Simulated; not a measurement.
# P: a listed cell, distorted in several ways, part 2 of 2

Aim: see how energy, forces, stress and gap of P answer to random distortions, further strains and shifts, swapped elements, distortions that keep the symmetry. Nothing is relaxed unless a step says so.

DFT PBE, scalar-relativistic, plane waves, PAW. Earlier steps stand in the parts before.

## (6) A distortion of lower symmetry

What differs from the listed cell: strain xx, yy, zz, yz, xz, xy = -6.0, +3.1, +2.9, -1.7, +0.0, +0.0 %; atoms moved by 0.03 Å root mean square, at most 0.03 Å.

Contents of input.yaml:

```yaml
crystal:
  lattice:
    - [-1.589765714, 2.5616370013, 1.8689759549]
    - [1.589765714, -2.6252872485, 1.9550952058]
    - [1.589765714, 2.6252872485, -1.9550952058]
  atoms:
    - { symbol: P, position: [0.799131748, 0.0549681549, 0.7441635931] }
    - { symbol: P, position: [0.200868252, 0.9450318451, 0.2558364069] }
basis:
  ecutwfc: 420
kpoints:
  mp_grid: { grid: [14, 14, 14] }
hamiltonian:
  xc: pbe
scf:
  occupations: { method: gaussian, width: 0.1 }
output:
  forces: true
  stress: true
  eigenvalues: true
```

Run with:

```bash
> dft run input.yaml --threads 1 --pin off --max-ram 1331MiB --backend cpu --events-out ev --progress --plain --runs-dir out
```

What it wrote, shortened:

```text
Warning: RAYON_NUM_THREADS=1 ignored (pool sized by the plan → 1); use --threads N
[...]
Pseudopotentials: kind: paw
Pseudopotential: P, paw, valence charge 5, recommended cutoff 420 eV (normal), P.paw
Functional definition: PBE
[...]
Crystal: 2 atoms, lattice volume = 31.525 Å³
Basis set: ecut = 420 eV, 619 PW (Γ), exchange–correlation on 48×50×50 points (8 copies of the dense FFT grid, shifted against one another)
Bands: 9, of which v1, the nominal top of the filled ones, is band 5 counted from 1 (4 counted from 0)
Symmetry: 4 space group operations
Space group: C2/m (ITA 12), of the structure as read, at distance tolerance 3.2e-5 Å
k-points: 744 of 2744
[...]
SCF iter   1: F=—  HF=-1511.124206 eV  |F-HF|=—  |Δ(HF+E_count)|=         —  Δρ=2.54e-3  dr2=1.44e-3  ethr=1.77e-3  ⟨swp⟩=6.3  Hψ=59092  notcnv=0
[...]
SCF iter   7: F=-1511.124099 eV  HF=-1511.124099 eV  |F-HF|=8.98e-9  |Δ(HF+E_count)|=   3.25e-8  Δρ=6.20e-6  dr2=1.34e-8  ethr=1.00e-9  ⟨swp⟩=4.4  Hψ=20800  notcnv=0
[...]
SCF converged after 7 iterations
Free energy (F): -1511.124099 eV
[...]
E sigma→0 (E₀):  -1511.123086 eV
Entropy (-TS):   -0.002027 eV (-1.014 meV/atom)
Fermi energy:    10.299880 eV
[...]
--- Forces (eV/Å), atoms counted from 1 ---
  atom   1  P      0.00000000    -0.08557724    -0.43655406
  atom   2  P      0.00000000     0.08557724     0.43655406
[...]
--- Stress (GPa, compression-positive) ---
       16.384588       0.000000       0.000000
        0.000000      -2.695731       1.112504
        0.000000       1.112504       5.847087
  P = ⅓ Tr σ = 6.5120 GPa (65.120 kbar)
--- Band table (eV; the first three rows and the last of 744) ---
  k-point 0: bands = ["-6.2659", "6.3610", "6.6984", "7.9506", "8.4558", "10.8194", "13.2671", "14.9066", "16.0579"]
[...]
```

Run time: 29 s. Hardware: 1 thread of an x86-64 CPU, shared host; peak memory 0.5 GiB.

## (7) Variant: xc pbesol, scf.algorithm direct_min, accuracy low, ecutwfc left out

Edit input.yaml of step 6 so:

```diff
@@ -8,4 +8,2 @@
     - { symbol: P, position: [0.200868252, 0.9450318451, 0.2558364069] }
-basis:
-  ecutwfc: 420
 kpoints:
@@ -13,8 +11,10 @@
 hamiltonian:
-  xc: pbe
+  xc: pbesol
 scf:
   occupations: { method: gaussian, width: 0.1 }
+  algorithm: direct_min
 output:
   forces: true
+  eigenvalues: true
   stress: true
-  eigenvalues: true
+accuracy: low
```

Run with:

```bash
> dft run input.yaml --threads 1 --pin off --max-ram 1331MiB --backend cpu --events-out ev --progress --plain --runs-dir out
```

What it wrote, shortened:

```text
Warning: RAYON_NUM_THREADS=1 ignored (pool sized by the plan → 1); use --threads N
[...]
[... 2 set-up lines as earlier in the session ...]
Functional definition: PBEsol
[...]
Crystal: 2 atoms, lattice volume = 31.525 Å³
Basis set: ecut = 420 eV, 619 PW (Γ), exchange–correlation on 48×50×50 points (8 copies of the dense FFT grid, shifted against one another)
Bands: 9, of which v1, the nominal top of the filled ones, is band 5 counted from 1 (4 counted from 0)
[... 2 set-up lines as earlier in the session ...]
k-points: 744 of 2744
[...]
SCF iter   1: F=—  HF=-1480.003001 eV  |F-HF|=—  |Δ(HF+E_count)|=         —  Δρ=2.37e-3  dr2=9.28e-4  ethr=1.77e-3  ⟨swp⟩=8.7  Hψ=35214  notcnv=0
[...]
SCF iter   4: F=-1480.003386 eV  HF=-1480.003386 eV  |F-HF|=1.22e-9  |Δ(HF+E_count)|=   1.05e-7  Δρ=2.40e-6  dr2=1.94e-9  ethr=3.02e-9  ⟨swp⟩=2.9  Hψ=11977  notcnv=0  defer=1
[...]
SCF converged after 4 iterations
Stability not checked: this state was not tested for a lower state beside it, because a direct minimisation reached the state, and no test of it is asked (direct_minimisation; see scf.lower_state_search)
Free energy (F): -1480.003386 eV
[...]
E sigma→0 (E₀):  -1480.002342 eV
Entropy (-TS):   -0.002088 eV (-1.044 meV/atom)
Fermi energy:    10.217105 eV
[...]
--- Forces (eV/Å), atoms counted from 1 ---
  atom   1  P      0.00000000    -0.07430230    -0.49304945
  atom   2  P      0.00000000     0.07430230     0.49304945
[...]
--- Stress (GPa, compression-positive) ---
       12.514309       0.000000       0.000000
        0.000000      -6.134478       1.146308
        0.000000       1.146308       2.299220
  P = ⅓ Tr σ = 2.8930 GPa (28.930 kbar)
--- Band table (eV; the first three rows and the last of 744) ---
  k-point 0: bands = ["-6.3363", "6.2977", "6.6622", "7.9108", "8.4007", "10.7260", "13.1577", "14.8396", "15.9201"]
[...]
```

Run time: 48 s. Hardware: 1 thread of an x86-64 CPU, shared host; peak memory 0.66 GiB.

```csv
run,ending,energy change,pressure (GPa),gap (eV),force (eV/Å),cycles,time
step 6,converged,-,6.5,0.00,0.44,7,29 s
variant,converged,not comparable,2.9,0.00,0.50,4,48 s
```

A change of functional puts the total energy on another scale; the pressure goes from 6.5 to 2.9 GPa and the largest force goes from 0.44 to 0.50 eV/Å. At this fixed cell a lower pressure means that this functional prefers a smaller volume than the reference. Cost: 4 SCF cycles against 7, 48 s against 29 s.

## (8) Forces of step 6

Sizes of the forces (eV/Å): P1 0.44, P2 0.44.

## (9) Substitution of an element, cell strained: P → Bi, first probe

Against the listed cell: Bi takes all sites of P, and lengths are scaled by 1.230 as a first guess of the size; strain xx, yy, zz, yz, xz, xy = -8.5, +1.1, -0.2, +0.0, +0.0, +0.0 %; atoms moved by 0.15 Å root mean square, at most 0.15 Å.

Contents of input.yaml:

```yaml
crystal:
  lattice:
    - [-1.9030660344, 3.1282188855, 2.2823722073]
    - [1.9030660344, -3.1282188855, 2.2823722073]
    - [1.9030660344, 3.1282188855, -2.2823722073]
  atoms:
    - { symbol: Bi, position: [0.7629636265, 0.0129636265, 0.75] }
    - { symbol: Bi, position: [0.2370363735, 0.9870363735, 0.25] }
basis:
  ecutwfc: 420
kpoints:
  mp_grid: { grid: [6, 6, 6] }
hamiltonian:
  xc: pbe
scf:
  occupations: { method: gaussian, width: 0.1 }
output:
  forces: true
  stress: true
  eigenvalues: true
```

Run with:

```bash
> dft run input.yaml --threads 1 --pin off --max-ram 1331MiB --backend cpu --events-out ev --progress --plain --runs-dir out
```

What it wrote, shortened:

```text
Warning: RAYON_NUM_THREADS=1 ignored (pool sized by the plan → 1); use --threads N
[...]
[... 3 set-up lines as earlier in the session ...]
[...]
Crystal: 2 atoms, lattice volume = 54.350 Å³
Basis set: ecut = 420 eV, 1083 PW (Γ), exchange–correlation on 60×60×60 points (8 copies of the dense FFT grid, shifted against one another)
Bands: 19, of which v1, the nominal top of the filled ones, is band 15 counted from 1 (14 counted from 0)
[... 1 set-up line as earlier in the session ...]
Space group: Imma (ITA 74), of the structure as read, at distance tolerance 3.8e-5 Å
k-points: 46 of 216
[...]
SCF iter   1: F=—  HF=-24792.038130 eV  |F-HF|=—  |Δ(HF+E_count)|=         —  Δρ=1.17e-3  dr2=9.48e-4  ethr=1.77e-3  ⟨swp⟩=5.4  Hψ=4008  notcnv=0
[...]
SCF iter   6: F=-24792.037932 eV  HF=-24792.037932 eV  |F-HF|=1.26e-8  |Δ(HF+E_count)|=   5.92e-8  Δρ=7.39e-6  dr2=2.20e-8  ethr=3.33e-10  ⟨swp⟩=6.2  Hψ=4145  notcnv=0
[...]
SCF converged after 6 iterations
Free energy (F): -24792.037932 eV
[...]
E sigma→0 (E₀):  -24792.034353 eV
Entropy (-TS):   -0.007158 eV (-3.579 meV/atom)
Fermi energy:    14.108831 eV
[...]
--- Forces (eV/Å), atoms counted from 1 ---
  atom   1  Bi     0.00000000     0.00000000    -0.76780015
  atom   2  Bi     0.00000000     0.00000000     0.76780015
[...]
--- Stress (GPa, compression-positive) ---
       26.544101       0.000000       0.000000
        0.000000      13.372149       0.000000
        0.000000       0.000000      25.475909
  P = ⅓ Tr σ = 21.7974 GPa (217.974 kbar)
--- Band table (eV; the first three rows and the last of 46) ---
  k-point 0: bands = ["-9.5378", "-9.3952", "-9.2522", "-9.1948", "-9.1031", "-8.8233", "-8.8025", "-8.8004", "-8.6020", "-8.5573", "-0.8875", "7.5511", "10.8736", "12.6686", "13.4688", "16.4557", "18.3731", "18.4036", "18.7779"]
[...]
```

It took 4.8 s on 1 thread of an x86-64 CPU, shared host; peak memory 0.35 GiB.

## (10) One element swapped, cell strained: P → Bi

Edit input.yaml of step 9 so:

```diff
@@ -11,3 +11,3 @@
 kpoints:
-  mp_grid: { grid: [6, 6, 6] }
+  mp_grid: { grid: [14, 14, 14] }
 hamiltonian:
@@ -20 +20,2 @@
   eigenvalues: true
+  populations: true
```

Run with:

```bash
> dft run input.yaml --threads 1 --pin off --max-ram 1331MiB --backend cpu --events-out ev --progress --plain --runs-dir out
```

What it wrote, shortened:

```text
Warning: RAYON_NUM_THREADS=1 ignored (pool sized by the plan → 1); use --threads N
[...]
[... 3 set-up lines as earlier in the session ...]
[...]
Crystal: 2 atoms, lattice volume = 54.350 Å³
Basis set: ecut = 420 eV, 1083 PW (Γ), exchange–correlation on 60×60×60 points (8 copies of the dense FFT grid, shifted against one another)
Bands: 19, of which v1, the nominal top of the filled ones, is band 15 counted from 1 (14 counted from 0)
[... 2 set-up lines as earlier in the session ...]
k-points: 428 of 2744
[...]
SCF iter   1: F=—  HF=-24792.057035 eV  |F-HF|=—  |Δ(HF+E_count)|=         —  Δρ=6.89e-4  dr2=2.38e-4  ethr=1.77e-3  ⟨swp⟩=5.5  Hψ=37163  notcnv=0
[...]
SCF iter   6: F=-24792.057181 eV  HF=-24792.057181 eV  |F-HF|=5.06e-10  |Δ(HF+E_count)|=   2.14e-8  Δρ=3.31e-6  dr2=5.04e-9  ethr=2.50e-10  ⟨swp⟩=3.4  Hψ=36423  notcnv=0
[...]
SCF converged after 6 iterations
Free energy (F): -24792.057181 eV
[...]
E sigma→0 (E₀):  -24792.054587 eV
Entropy (-TS):   -0.005187 eV (-2.594 meV/atom)
Fermi energy:    14.090585 eV
[...]
--- Forces (eV/Å), atoms counted from 1 ---
  atom   1  Bi     0.00000000     0.00000000    -0.76831563
  atom   2  Bi     0.00000000     0.00000000     0.76831563
[...]
--- Stress (GPa, compression-positive) ---
       26.099618       0.000000       0.000000
        0.000000      12.028532       0.000000
        0.000000       0.000000      27.466004
  P = ⅓ Tr σ = 21.8647 GPa (218.647 kbar)
--- Band table (eV; the first three rows and the last of 428) ---
  k-point 0: bands = ["-9.5288", "-9.3986", "-9.2426", "-9.1944", "-9.1061", "-8.8141", "-8.8034", "-8.8019", "-8.6059", "-8.5485", "-0.8865", "7.5529", "10.8842", "12.6530", "13.4781", "16.4529", "18.3750", "18.3995", "18.7817"]
[...]
--- Löwdin populations: 2 sites ---
  site symbol       q [e]
     0     Bi     14.9516
     1     Bi     14.9516
  spilling = 0.003226 (of n_electrons = 30.000000)
```

Run time: 44 s. Hardware: 1 thread of an x86-64 CPU, shared host; peak memory 0.6 GiB.

Site by site:

```csv
atom,Löwdin electrons
Bi1,14.95
Bi2,14.95
```

## (11) Results

This closing draws on all 2 parts.

```
step                                        case  energy (meV/atom)  pressure (GPa)  largest force (eV/Å)  gap on the mesh (eV)
   3  one element swapped, cell strained: P → Bi                n/a             9.4                  1.73                  0.00
   4          a random distortion, cell strained               +0.0            13.8                  1.53                  0.00
   5             a change within the space group             -79.6*             7.8                  0.24                  0.00
   6              a distortion of lower symmetry             -56.1*             6.5                  0.44                  0.00
  10  one element swapped, cell strained: P → Bi                n/a            21.9                  0.77                  0.00
```

Energies are counted from step 4, with the smearing taken to zero; a star marks another k mesh, which can shift energies by itself, so starred rows don't rank against the others. Other atoms or functionals have another zero of energy (n/a). A gap of 0.00 means none on the mesh at this level.

**Reading.** Among the distorted cells of the listed formula and level the largest force, 1.53 eV/Å, comes in step 4, shared by 2 atoms. The distorted cells of the listed formula and level show no gap on the mesh. Spin-orbit coupling is left out for Bi.
